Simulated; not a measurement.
# TaN: B on a N site, part 2 of 3

Aim: put B on a N site into a supercell of TaN (P6_3/mmc host), relax it, and see where its spin, its levels and any extra charge sit.

DFT PBE, scalar-relativistic, plane waves, PAW. Earlier steps stand in the parts before.

## Step 4: The neutral defect

File input.yaml:

```yaml
crystal:
  lattice:
    - [-4.572, 2.639645, 4.918]
    - [4.572, -2.639645, 4.918]
    - [4.572, 7.918936, -4.918]
  atoms:
    - { symbol: Ta, position: [0.0153222345, -0.015383041, -0.0054814058], spin: 0.2 }
    - { symbol: Ta, position: [0.5209971981, 0.4852207313, -0.0021659746] }
    - { symbol: Ta, position: [0.3161443766, 0.8401409396, 0.1661594719], spin: 0.2 }
    - { symbol: Ta, position: [0.8112015442, 0.3473540457, 0.1661943127] }
    - { symbol: Ta, position: [0.6893154368, 0.6535656065, 0.3345289335] }
    - { symbol: Ta, position: [0.187007429, 0.1562877142, 0.3379003422], spin: 0.2 }
    - { symbol: Ta, position: [-0.0219674671, 0.5160532095, 0.5008777796] }
    - { symbol: Ta, position: [0.4785208236, 0.0150570236, 0.5009513295] }
    - { symbol: Ta, position: [0.3551082898, 0.320059737, 0.6673456983] }
    - { symbol: Ta, position: [0.8540972454, 0.81903501, 0.6652986305] }
    - { symbol: Ta, position: [0.6433804111, 0.1813823599, 0.8315282363] }
    - { symbol: Ta, position: [0.1437617594, 0.6802901165, 0.8313949731] }
    - { symbol: Ta, position: [0.2361675142, 0.271834703, 0.0019235796], spin: 0.2 }
    - { symbol: Ta, position: [0.737502974, 0.7725616847, 0.0013506467] }
    - { symbol: Ta, position: [0.5954331827, 0.0616486924, 0.1662843166], spin: 0.2 }
    - { symbol: Ta, position: [0.0963001267, 0.5619599325, 0.1662481906] }
    - { symbol: Ta, position: [0.9022793836, 0.9373722962, 0.3309898716] }
    - { symbol: Ta, position: [0.4003971415, 0.4360450634, 0.3304044056], spin: 0.2 }
    - { symbol: Ta, position: [0.2638626653, 0.7289748399, 0.4995005719] }
    - { symbol: Ta, position: [0.7621887337, 0.2283131181, 0.4984862105] }
    - { symbol: Ta, position: [0.5685217126, 0.6050620542, 0.6656950402] }
    - { symbol: Ta, position: [0.0689460877, 0.1054474558, 0.6664958731] }
    - { symbol: Ta, position: [0.9306664427, 0.3957418497, 0.8330728475] }
    - { symbol: Ta, position: [0.4300191076, 0.8961008085, 0.8340961893] }
    - { symbol: B, position: [0.3018913261, 0.1343617022, 0.166174298], spin: 0.2 }
    - { symbol: "N", position: [0.807061481, 0.6423208311, 0.1661857446] }
    - { symbol: "N", position: [0.607499142, 0.9414622763, 0.3346051897] }
    - { symbol: "N", position: [0.1058212956, 0.444646729, 0.3341666866] }
    - { symbol: "N", position: [0.9747834317, 0.8112306169, 0.4990439363] }
    - { symbol: "N", position: [0.4740205985, 0.3104047935, 0.5002764181] }
    - { symbol: "N", position: [0.2743364101, 0.6097604844, 0.6663451252] }
    - { symbol: "N", position: [0.7742071358, 0.1096574156, 0.6661547115] }
    - { symbol: "N", position: [0.6420296152, 0.478385902, 0.8333250493] }
    - { symbol: "N", position: [0.1400654218, 0.9763498919, 0.8321301631] }
    - { symbol: "N", position: [0.937903447, 0.2766749428, -0.001716438] }
    - { symbol: "N", position: [0.439174202, 0.7730434695, -0.0021412428] }
    - { symbol: "N", position: [0.3965227657, 0.5509842174, 0.166167811] }
    - { symbol: "N", position: [0.895507775, 0.0600762367, 0.1661722614] }
    - { symbol: "N", position: [0.6923918396, 0.3574405976, 0.3328727339] }
    - { symbol: "N", position: [0.1916059472, 0.8580165577, 0.3319151285] }
    - { symbol: "N", position: [0.05648347, 0.2274378482, 0.5032055886] }
    - { symbol: "N", position: [0.5598677401, 0.726638149, 0.5010922912] }
    - { symbol: "N", position: [0.357872644, 0.0225357526, 0.6662999268] }
    - { symbol: "N", position: [0.8577542464, 0.522464445, 0.6661154937] }
    - { symbol: "N", position: [0.7194248297, 0.890358365, 0.8291524063] }
    - { symbol: "N", position: [0.2248899548, 0.3917004481, 0.8312664473] }
    - { symbol: "N", position: [0.0259016254, 0.6922971252, 0.0004904644] }
    - { symbol: "N", position: [0.5257759671, 0.1908029582, -0.0003903835] }
magnetization:
  spin_polarized: true
basis:
  ecutwfc: 420
  fft_grid_basis: typed
kpoints:
  mp_grid: { grid: [2, 2, 2] }
hamiltonian:
  xc: pbe
  pseudopotentials: { kind: paw }
scf:
  occupations: { method: gaussian, width: 0.05 }
output:
  forces: true
  stress: false
  eigenvalues: true
  bader: true
  write_density: true
  volumetric_format: npy
  populations: true
```

Run with:

```bash
dft run input.yaml --threads 8 --pin off --max-ram 16384MiB --backend cpu --events-out ev --progress --plain --runs-dir out
```

Log:

```text
Warning: RAYON_NUM_THREADS=8 ignored (pool sized by the plan → 8); use --threads N
[... 10 set-up lines as earlier in the session ...]
Crystal: 48 atoms, lattice volume = 474.821 Å³
Basis set: ecut = 420 eV, 9315 PW (Γ), exchange–correlation on 100×100×144 points (8 copies of the dense FFT grid, shifted against one another)
Bands: 264, of which v1, the nominal top of the filled ones, is band 215 counted from 1 (214 counted from 0)
[... 2 set-up lines as earlier in the session ...]
Magnetic group: BNS 1.1 (UNI 1), of the structure as read, at distance tolerance 7.8e-5 Å
k-points: 8
[... 7 set-up lines as earlier in the session ...]
Initial density: superposition of atomic densities (chi_scale 0.1, normalization cell, long waves kept (reshape's long-wave potential 0.23 eV rms))
Starting moments: Σ|m| = 1.4 μB on 7 of 48 sites
[... 2 set-up lines as earlier in the session ...]
SCF iter   1: F=—  HF=-247368.422482 eV  |F-HF|=—  |Δ(HF+E_count)|=         —  Δρ=3.43e-2 (↑3.31e-2 ↓3.43e-2)  dr2=3.45e1  dr2_m=4.06e-2  M=0.099 μB ∫|m|=0.204 μB  β_m=0.30  ethr=3.10e-3  ⟨swp⟩=6.0  Hψ=15617  notcnv=0  defer=255
Mixer restart at iter 1: flushing history
preconditioner: auto → Kerker (q_TF=auto, 2.684 Å⁻¹)  [metal: Δε(μ)=0.019 eV  Ē_g=10.193 eV  σ=0.050 eV  W_gap=0.21  n_scr=154 (ndim 8)  ℏωp=26.3 eV  f_vac=0.000  D(μ)=13.34/eV (n_scr^D=94)]
spin=Collinear: Kerker preconditioning applied to the charge; magnetization (m = ρ↑ − ρ↓) channel mixes plain (no charge-response kernel on spin).
SCF iter   2: F=—  HF=-247373.308176 eV  |F-HF|=—  |Δ(HF+E_count)|=    4.89e0  Δρ=2.59e-2 (↑2.48e-2 ↓2.59e-2)  dr2=2.48e1  dr2_m=2.11e-2  M=0.059 μB ∫|m|=0.170 μB  β_m=0.65  ethr=3.10e-3  ⟨swp⟩=2.0  Hψ=6088  notcnv=0  defer=579
SCF iter   3: F=—  HF=-247377.288115 eV  |F-HF|=—  |Δ(HF+E_count)|=    3.98e0  Δρ=8.10e-3 (↑7.93e-3 ↓8.10e-3)  dr2=6.31e0  dr2_m=2.29e-4  M=0.006 μB ∫|m|=0.040 μB  β_m=0.76  ethr=3.10e-3  ⟨swp⟩=3.0  Hψ=5982  notcnv=0  defer=666
SCF iter   4: F=—  HF=-247375.707394 eV  |F-HF|=—  |Δ(HF+E_count)|=    1.58e0  Δρ=3.63e-3 (↑3.54e-3 ↓3.63e-3)  dr2=2.61e-1  dr2_m=1.62e-4  M=-0.009 μB ∫|m|=0.015 μB  β_m=0.82  ethr=1.47e-3  ⟨swp⟩=2.9  Hψ=6580  notcnv=0  defer=638
SCF iter   5: F=—  HF=-247376.541121 eV  |F-HF|=—  |Δ(HF+E_count)|=   8.34e-1  Δρ=1.71e-3 (↑1.69e-3 ↓1.71e-3)  dr2=1.23e-1  dr2_m=2.25e-6  M=-0.002 μB ∫|m|=0.003 μB  β_m=0.91  ethr=6.06e-5  ⟨swp⟩=2.0  Hψ=6148  notcnv=0  defer=638
SCF iter   6: F=—  HF=-247376.553165 eV  |F-HF|=—  |Δ(HF+E_count)|=   1.20e-2  Δρ=5.67e-4 (↑5.67e-4 ↓5.66e-4)  dr2=1.12e-2  dr2_m=2.32e-7  M=-0.001 μB ∫|m|=0.001 μB  β_m=0.90  ethr=2.86e-5  ⟨swp⟩=2.0  Hψ=5768  notcnv=0  defer=638
SCF iter   7: F=—  HF=-247376.552341 eV  |F-HF|=—  |Δ(HF+E_count)|=   8.23e-4  Δρ=2.48e-4 (↑2.48e-4 ↓2.47e-4)  dr2=3.08e-3  dr2_m=2.65e-8  M=-0.000 μB ∫|m|=0.000 μB  β_m=0.92  ethr=2.61e-6  ⟨swp⟩=2.0  Hψ=6192  notcnv=0  defer=638
SCF iter   8: F=—  HF=-247376.552594 eV  |F-HF|=—  |Δ(HF+E_count)|=   2.53e-4  Δρ=9.26e-5 (↑9.26e-5 ↓9.23e-5)  dr2=5.11e-4  dr2_m=2.87e-9  M=-0.000 μB ∫|m|=0.000 μB  β_m=0.96  ethr=7.16e-7  ⟨swp⟩=2.0  Hψ=5820  notcnv=0  defer=638
SCF iter   9: F=—  HF=-247376.552620 eV  |F-HF|=—  |Δ(HF+E_count)|=   2.60e-5  Δρ=2.92e-5 (↑2.92e-5 ↓2.91e-5)  dr2=3.00e-5  dr2_m=7.28e-10  M=-0.000 μB ∫|m|=0.000 μB  β_m=0.94  ethr=1.19e-7  ⟨swp⟩=2.0  Hψ=5590  notcnv=0  defer=638
SCF iter  10: F=—  HF=-247376.552612 eV  |F-HF|=—  |Δ(HF+E_count)|=   8.60e-6  Δρ=1.20e-5 (↑1.20e-5 ↓1.20e-5)  dr2=4.28e-6  dr2_m=1.66e-10  M=-0.000 μB ∫|m|=0.000 μB  β_m=0.97  ethr=6.98e-9  ⟨swp⟩=2.0  Hψ=6104  notcnv=0  defer=638
SCF iter  11: F=—  HF=-247376.552611 eV  |F-HF|=—  |Δ(HF+E_count)|=   9.61e-7  Δρ=6.06e-6 (↑6.06e-6 ↓6.04e-6)  dr2=1.92e-6  dr2_m=5.99e-12  M=-0.000 μB ∫|m|=0.000 μB  β_m=0.90  ethr=9.95e-10  ⟨swp⟩=2.0  Hψ=6369  notcnv=0  defer=638
SCF iter  12: F=—  HF=-247376.552611 eV  |F-HF|=—  |Δ(HF+E_count)|=   3.75e-7  Δρ=2.59e-6 (↑2.59e-6 ↓2.58e-6)  dr2=2.54e-7  dr2_m=4.75e-13  M=-0.000 μB ∫|m|=0.000 μB  β_m=0.90  ethr=4.46e-10  ⟨swp⟩=2.0  Hψ=5758  notcnv=0  defer=638
SCF iter  13: F=—  HF=-247376.552611 eV  |F-HF|=—  |Δ(HF+E_count)|=   7.88e-8  Δρ=1.09e-6 (↑1.09e-6 ↓1.09e-6)  dr2=4.27e-8  dr2_m=2.45e-13  M=-0.000 μB ∫|m|=0.000 μB  β_m=0.95  ethr=5.90e-11  ⟨swp⟩=2.0  Hψ=6090  notcnv=0  defer=638
SCF iter  14: F=-247376.552611 eV  HF=-247376.552611 eV  |F-HF|=5.27e-9  |Δ(HF+E_count)|=   4.80e-9  Δρ=3.95e-7 (↑3.94e-7 ↓3.95e-7)  dr2=6.35e-9  dr2_m=6.08e-15  M=-0.000 μB ∫|m|=0.000 μB  ethr=9.92e-12  ⟨swp⟩=11.1  Hψ=19098  notcnv=0
SCF 1 converged in 14 iterations: F = -247376.552611 eV  dr2 = 6.35e-9
WARN: the starting moments were not kept: the SCF closed with an absolute magnetisation of 2.7e-7 μB, where they sum to 1.4 μB in size (7 sites). That is at most 0.1 of that sum. Measured as dr2_m measures the in/out step, that magnetisation stands 9.5e-16 eV from none, at or under the dr2_threshold of 1.0e-7 eV: it is no larger than a step whose dr2_m would equal this threshold. The system may hold no moment; this SCF shows only that its start led to no more than that. To try another start: raise the starting moments (crystal.atoms[].spin, magnetization.per_species, magnetization.initial_magnetization, or on a non-collinear deck that types none of these the spinor_matrix: blocks that start its atoms; where the total moment is fixed, keep their sum and leave initial_magnetization as it is; typed ones take the place of any that the run laid by itself, positive ones on a crystal's lanthanoids without a Hubbard term where scf.initial_density.shell_occupations: [] is typed) or, if the notice of its spin-set hold's release reads "site moments contracting" or "site moments show no strong build", lengthen the hold (scf.mixing.spin_hold: { on: { confirm: 4 } }). Each may lead to a state that holds a moment. A second SCF, from the converged charge density, with the starting moments and any scf.initial_density.shell_occupations laid on it anew, would have followed, and was not run: the deck does not ask for one (magnetization.retry_lost_moments is false, the default). To let it run, set magnetization.retry_lost_moments: true and run the deck again, where that key's refused combinations let it; where memory then withholds it, that run's warning says so.
SCF converged after 14 iterations
Magnetization: -0.0000 μB (215.0000 up, 215.0000 down)
Absolute magnetization: 0.0000 μB (∫|ρ↑−ρ↓|, with the PAW one-centre terms)
Spin contamination: 0.0000 ħ² per cell (⟨S²⟩ above its minimum at these occupations)
Per-site moments (μB) at R_I (Å): [(-2.4244760485542453e-9, 0.8810731715939345), (-3.178715919585153e-9, 0.8798175225026328), (1.432461240577841e-9, 0.8796689908095128), (2.552707439339256e-9, 0.8788579847402145), (-4.665753180209049e-9, 0.8797918182463531), (8.682663412154226e-10, 0.8809928374953737), (4.2388085381462745e-9, 0.8817897082295177), (-1.9815956594472085e-10, 0.8809937512287157), (-3.8854899908094074e-11, 0.8827605914889453), (2.8411940522631982e-9, 0.8834055679951773), (2.6944174118259964e-9, 0.881801408987478), (-7.628354168175304e-11, 0.8809902516518511), (9.987537534996794e-10, 0.873239808425387), (-1.4264089612267e-9, 0.8832902429782963), (2.7695766225006353e-9, 0.8904075140652433), (-3.01457620017566e-9, 0.888986758055938), (-2.066655511299116e-9, 0.8833251321666841), (-9.026049298659931e-10, 0.8732847541951748), (-3.798062232375403e-9, 0.8793393529896687), (-3.88825553049323e-9, 0.8697817891397884), (-6.549696302610285e-9, 0.877550519349898), (-6.059391723025618e-9, 0.8777225374673477), (-1.7375875191876494e-9, 0.8791010966750333), (-7.26903796076759e-9, 0.8696373085965161), (1.0021241999291636e-8, 0.8796689908095128), (-1.332798168811546e-9, 0.8788579847402145), (5.108185277367958e-10, 0.8833251321666841), (-1.5485455406399634e-9, 0.8834025924444537), (-1.1754537657531182e-9, 0.8817897082295177), (-1.922051093715857e-9, 0.8809937512287157), (-5.602978421007753e-10, 0.877550519349898), (-2.881076085303009e-10, 0.8777225374673477), (-1.3409408751237274e-9, 0.881801408987478), (-1.5464817636426846e-9, 0.8809902516518511), (-1.4859346864962096e-9, 0.8830927813497745), (-3.753145163202931e-10, 0.8832902429782963), (-2.052559502232091e-9, 0.873239808425387), (-5.928084341172437e-9, 0.8889936232196122), (-2.3895362552188653e-9, 0.8797918182463531), (-1.342237329056147e-9, 0.8809928374953737), (5.433261496430499e-10, 0.8697817891397884), (-1.983393381270686e-10, 0.8793393529896687), (-5.41765869382204e-10, 0.8846979354779411), (-2.273663819098819e-9, 0.8846193265982957), (-5.214047779916445e-10, 0.8696373085965161), (-1.1082485832223973e-9, 0.8791010966750333), (5.990253076282432e-10, 0.8810731715939345), (-9.152288758240112e-10, 0.8798175225026328)]
Free energy (F): -247376.552611 eV
Harris-Foulkes:  -247376.552611 eV  (|F-HF|=5.27e-9)
Internal energy: -247376.539523 eV  (E = F + TS)
E sigma→0 (E₀):  -247376.546067 eV
Entropy (-TS):   -0.013088 eV (-0.273 meV/atom)
Fermi energy:    22.267692 eV
--- Per-component energies (eV) ---
  E_band       = -429.201569
  E_kinetic    = 12172.167312
  E_local      = -13804.506543  (includes V_loc(G=0)·N_el)
  E_nonlocal   = 1472.156350
  E_hartree    = 4888.859764
  E_xc         = -6757.855047
  E_vxc        = -6827.152770  (∫ρ·V_xc dr)
  E_paw        = -204577.940802  (= ΣΔE_a)
  E_vpaw       = -3219.593867  (= ΣTr[D̂ρ^β])
  E_aug_tail   = 0.006490  (compensation charges beyond the density's cutoff)
  E_ewald      = -40769.427047
  E_smearing   = -0.013088  (= −TS)
  E_closure    = 0.000000  (closes the sum)
  Σ components = -247376.552611   (vs F -247376.552611, Δ=0.00e0)
--- Forces (eV/Å), atoms counted from 1 ---
  atom   1  Ta     0.00559130    -0.00367187    -0.00930250
  atom   2  Ta     0.00205975    -0.00291510    -0.00138408
  atom   3  Ta    -0.00515453     0.00450778     0.01095944
  atom   4  Ta    -0.00241211     0.00309299     0.00164188
  atom   5  Ta     0.00497046     0.00339515    -0.00082349
  atom   6  Ta     0.00322217    -0.00645829    -0.00781192
  atom   7  Ta     0.00253759    -0.00021843     0.00059018
  atom   8  Ta    -0.00004947     0.00715316     0.00320251
  atom   9  Ta    -0.00303202    -0.00375334    -0.00170657
  atom  10  Ta    -0.00216210    -0.00728113    -0.00356309
  atom  11  Ta    -0.00147238    -0.00454594    -0.00424206
  atom  12  Ta    -0.00500579     0.00078421     0.00281020
  atom  13  Ta     0.01044612     0.00659815     0.01222546
  atom  14  Ta     0.00401353     0.00306037    -0.00333321
  atom  15  Ta     0.00576854    -0.00626642    -0.00418589
  atom  16  Ta    -0.00760207     0.00416587    -0.01141341
  atom  17  Ta     0.00059911    -0.00084011     0.00157957
  atom  18  Ta     0.00407113    -0.01332044     0.01173950
  atom  19  Ta    -0.00448266    -0.01054186    -0.00235181
  atom  20  Ta    -0.00287116    -0.01304347    -0.00931843
  atom  21  Ta    -0.00525393     0.00625237     0.00358144
  atom  22  Ta    -0.00313154     0.00510580     0.00055975
  atom  23  Ta     0.00405936     0.00309785     0.00015302
  atom  24  Ta     0.00758756     0.00498195    -0.00660535
  atom  25  B     -0.00630662     0.00904528    -0.00392882
  atom  26  N     -0.00714362     0.00459331    -0.00287922
  atom  27  N      0.00100476    -0.00097548    -0.00210877
  atom  28  N      0.00025868    -0.00096131     0.00233938
  atom  29  N     -0.00178591    -0.00072600    -0.00069564
  atom  30  N     -0.00512949    -0.00266960     0.00414731
  atom  31  N      0.00026050    -0.00251535    -0.00083710
  atom  32  N     -0.00026214    -0.00077952     0.00271860
  atom  33  N      0.00133709     0.00218674    -0.00000492
  atom  34  N      0.00037328     0.00453044     0.00452263
  atom  35  N     -0.00020631     0.00144198     0.00158374
  atom  36  N      0.00100239    -0.00168119     0.00059065
  atom  37  N     -0.00253226     0.00431557    -0.00276431
  atom  38  N     -0.00009176     0.00372886     0.00135226
  atom  39  N     -0.00175461    -0.00397897     0.00343621
  atom  40  N      0.00331055    -0.00325083     0.00530476
  atom  41  N     -0.00125309     0.00044493     0.00289157
  atom  42  N     -0.00315877     0.00190849    -0.00258116
  atom  43  N      0.00155507     0.00129536     0.00044060
  atom  44  N     -0.00121415     0.00085301    -0.00227102
  atom  45  N      0.00087395     0.00091964     0.00263028
  atom  46  N     -0.00244093     0.00058766    -0.00335472
  atom  47  N      0.00816982    -0.00084854     0.00578856
  atom  48  N      0.00283152     0.00319908     0.00066670
  max |Σ_I F_I| component: 1.13e-5 eV/Å
--- Band table (eV; the first three rows and the last of 16) ---
[... 4 lines left out ...]
--- Löwdin populations: 48 sites ---
  site symbol       q [e]    m [muB]
     0     Ta     12.2321    -0.0000
     1     Ta     12.2531    -0.0000
     2     Ta     12.2109     0.0000
     3     Ta     12.2356     0.0000
     4     Ta     12.2526    -0.0000
     5     Ta     12.2319     0.0000
     6     Ta     12.2653     0.0000
     7     Ta     12.2613    -0.0000
     8     Ta     12.2757     0.0000
     9     Ta     12.2757     0.0000
    10     Ta     12.2655     0.0000
    11     Ta     12.2617    -0.0000
    12     Ta     12.2833     0.0000
    13     Ta     12.2612    -0.0000
    14     Ta     12.2779     0.0000
    15     Ta     12.2627    -0.0000
    16     Ta     12.2616    -0.0000
    17     Ta     12.2836    -0.0000
    18     Ta     12.2434    -0.0000
    19     Ta     12.2308    -0.0000
    20     Ta     12.2425    -0.0000
    21     Ta     12.2425    -0.0000
    22     Ta     12.2432    -0.0000
    23     Ta     12.2306    -0.0000
    24      B      3.8662     0.0000
    25      N      5.6638    -0.0000
    26      N      5.6726     0.0000
    27      N      5.6715    -0.0000
    28      N      5.6711    -0.0000
    29      N      5.6726    -0.0000
    30      N      5.6706    -0.0000
    31      N      5.6707    -0.0000
    32      N      5.6712    -0.0000
    33      N      5.6727    -0.0000
    34      N      5.6713    -0.0000
    35      N      5.6727    -0.0000
    36      N      5.6701    -0.0000
    37      N      5.6721    -0.0000
    38      N      5.6607    -0.0000
    39      N      5.6803    -0.0000
    40      N      5.6714     0.0000
    41      N      5.6724    -0.0000
    42      N      5.6733    -0.0000
    43      N      5.6733    -0.0000
    44      N      5.6712    -0.0000
    45      N      5.6721    -0.0000
    46      N      5.6802     0.0000
    47      N      5.6606    -0.0000
  spilling = 0.003745 (of n_electrons = 430.000000)
--- Bader charges: 48 sites ---
  site symbol  charge [e]  shift [e]    m [muB]
     0     Ta      1.6245     0.0014     0.0000
     1     Ta      1.6639     0.0007     0.0000
     2     Ta      1.6575     0.0014     0.0000
     3     Ta      1.6818     0.0007     0.0000
     4     Ta      1.6646     0.0007     0.0000
     5     Ta      1.6250     0.0014     0.0000
     6     Ta      1.6422     0.0007     0.0000
     7     Ta      1.6454     0.0007     0.0000
     8     Ta      1.6274     0.0006     0.0000
     9     Ta      1.6274     0.0006     0.0000
    10     Ta      1.6417     0.0007     0.0000
    11     Ta      1.6447     0.0007     0.0000
    12     Ta      1.5569     0.0015     0.0000
    13     Ta      1.6419     0.0005     0.0000
    14     Ta      1.5615     0.0013     0.0000
    15     Ta      1.6334     0.0004     0.0000
    16     Ta      1.6413     0.0005     0.0000
    17     Ta      1.5564     0.0014     0.0000
    18     Ta      1.6730     0.0007     0.0000
    19     Ta      1.6959     0.0009     0.0000
    20     Ta      1.6872     0.0009     0.0000
    21     Ta      1.6870     0.0009     0.0000
    22     Ta      1.6736     0.0007     0.0000
    23     Ta      1.6964     0.0009     0.0000
    24      B     -1.3998     0.0104     0.0000
    25      N     -1.6509     0.0007     0.0000
    26      N     -1.6601     0.0007     0.0000
    27      N     -1.6590     0.0006     0.0000
    28      N     -1.6503     0.0007     0.0000
    29      N     -1.6563     0.0007     0.0000
    30      N     -1.6546     0.0007     0.0000
    31      N     -1.6546     0.0007     0.0000
    32      N     -1.6502     0.0007     0.0000
    33      N     -1.6563     0.0007     0.0000
    34      N     -1.6590     0.0006     0.0000
    35      N     -1.6601     0.0007     0.0000
    36      N     -1.6582     0.0008     0.0000
    37      N     -1.6413     0.0003     0.0000
    38      N     -1.6491     0.0007     0.0000
    39      N     -1.6671     0.0005     0.0000
    40      N     -1.6547     0.0007     0.0000
    41      N     -1.6444     0.0005     0.0000
    42      N     -1.6544     0.0007     0.0000
    43      N     -1.6544     0.0007     0.0000
    44      N     -1.6548     0.0007     0.0000
    45      N     -1.6445     0.0005     0.0000
    46      N     -1.6671     0.0005     0.0000
    47      N     -1.6491     0.0007     0.0000
  estimated error of the sums over rays = 9.6e-4 e
```

Run time: 2.1 min. Hardware: 8 threads of Arm Neoverse V2, shared host; peak memory 4.9 GiB.

Density of the defect cell less that of the perfect one in a lattice plane of the grid's cell (edges 7.22 and 7.22 Å, at 0.166 of the third edge), which holds Ta and B and N.

Values in e/Å³, 12 rows by 12 columns:
```
 0.00  0.02  0.10  0.82  0.38 -0.39  0.02  0.21  0.18  0.04 -0.18 -0.11
-0.03 -0.01  0.13  0.73  0.22 -1.17 -0.06  0.00  0.05  0.05  0.01 -0.03
-0.07 -0.09  0.01  0.27 -0.48 -0.58 -0.06 -0.03  0.00  0.11  0.34  0.06
-0.68 -1.35 -0.37 -0.03 -0.06  0.16  0.05 -0.04 -0.10 -0.12  0.72  0.23
-1.14  0.51  0.67 -0.05 -0.54  0.70  0.35 -0.01 -0.18 -0.90 -0.25  0.01
 0.11  0.97  1.31 -0.12 -0.90  0.21  0.18  0.05  0.03 -0.09 -0.03 -0.03
 0.01  0.20  0.18  0.04 -0.12 -0.02  0.01  0.04  0.17  1.36  0.70 -0.40
-0.08  0.00  0.07  0.09  0.05  0.01 -0.02  0.00  0.22  0.86  0.42 -1.51
-0.07 -0.02  0.04  0.00 -0.01  0.04 -0.04 -0.10  0.01  0.05 -1.04 -0.72
 0.08 -0.01 -0.10 -1.80 -2.06 -0.09 -0.64 -1.37 -0.40 -0.05  0.03  0.33
 0.36  0.01 -0.14 -1.96 -1.88 -0.07 -1.05  0.51  0.66 -0.04 -0.33  0.81
 0.09  0.03  0.07 -0.04  0.00  0.05  0.13  0.99  1.32 -0.13 -1.12 -0.23
```
Columns run along the first of these edges and rows up along the second, over one cell in 12 and 12 even steps from the bottom left corner. Atoms in the plane (fractional): Ta at (0.32, 0.84), Ta at (0.81, 0.35), Ta at (0.60, 0.06), Ta at (0.10, 0.56), B at (0.30, 0.13), N at (0.81, 0.64), N at (0.40, 0.55), N at (0.90, 0.06).

(Part 2 of 3 ends here.)
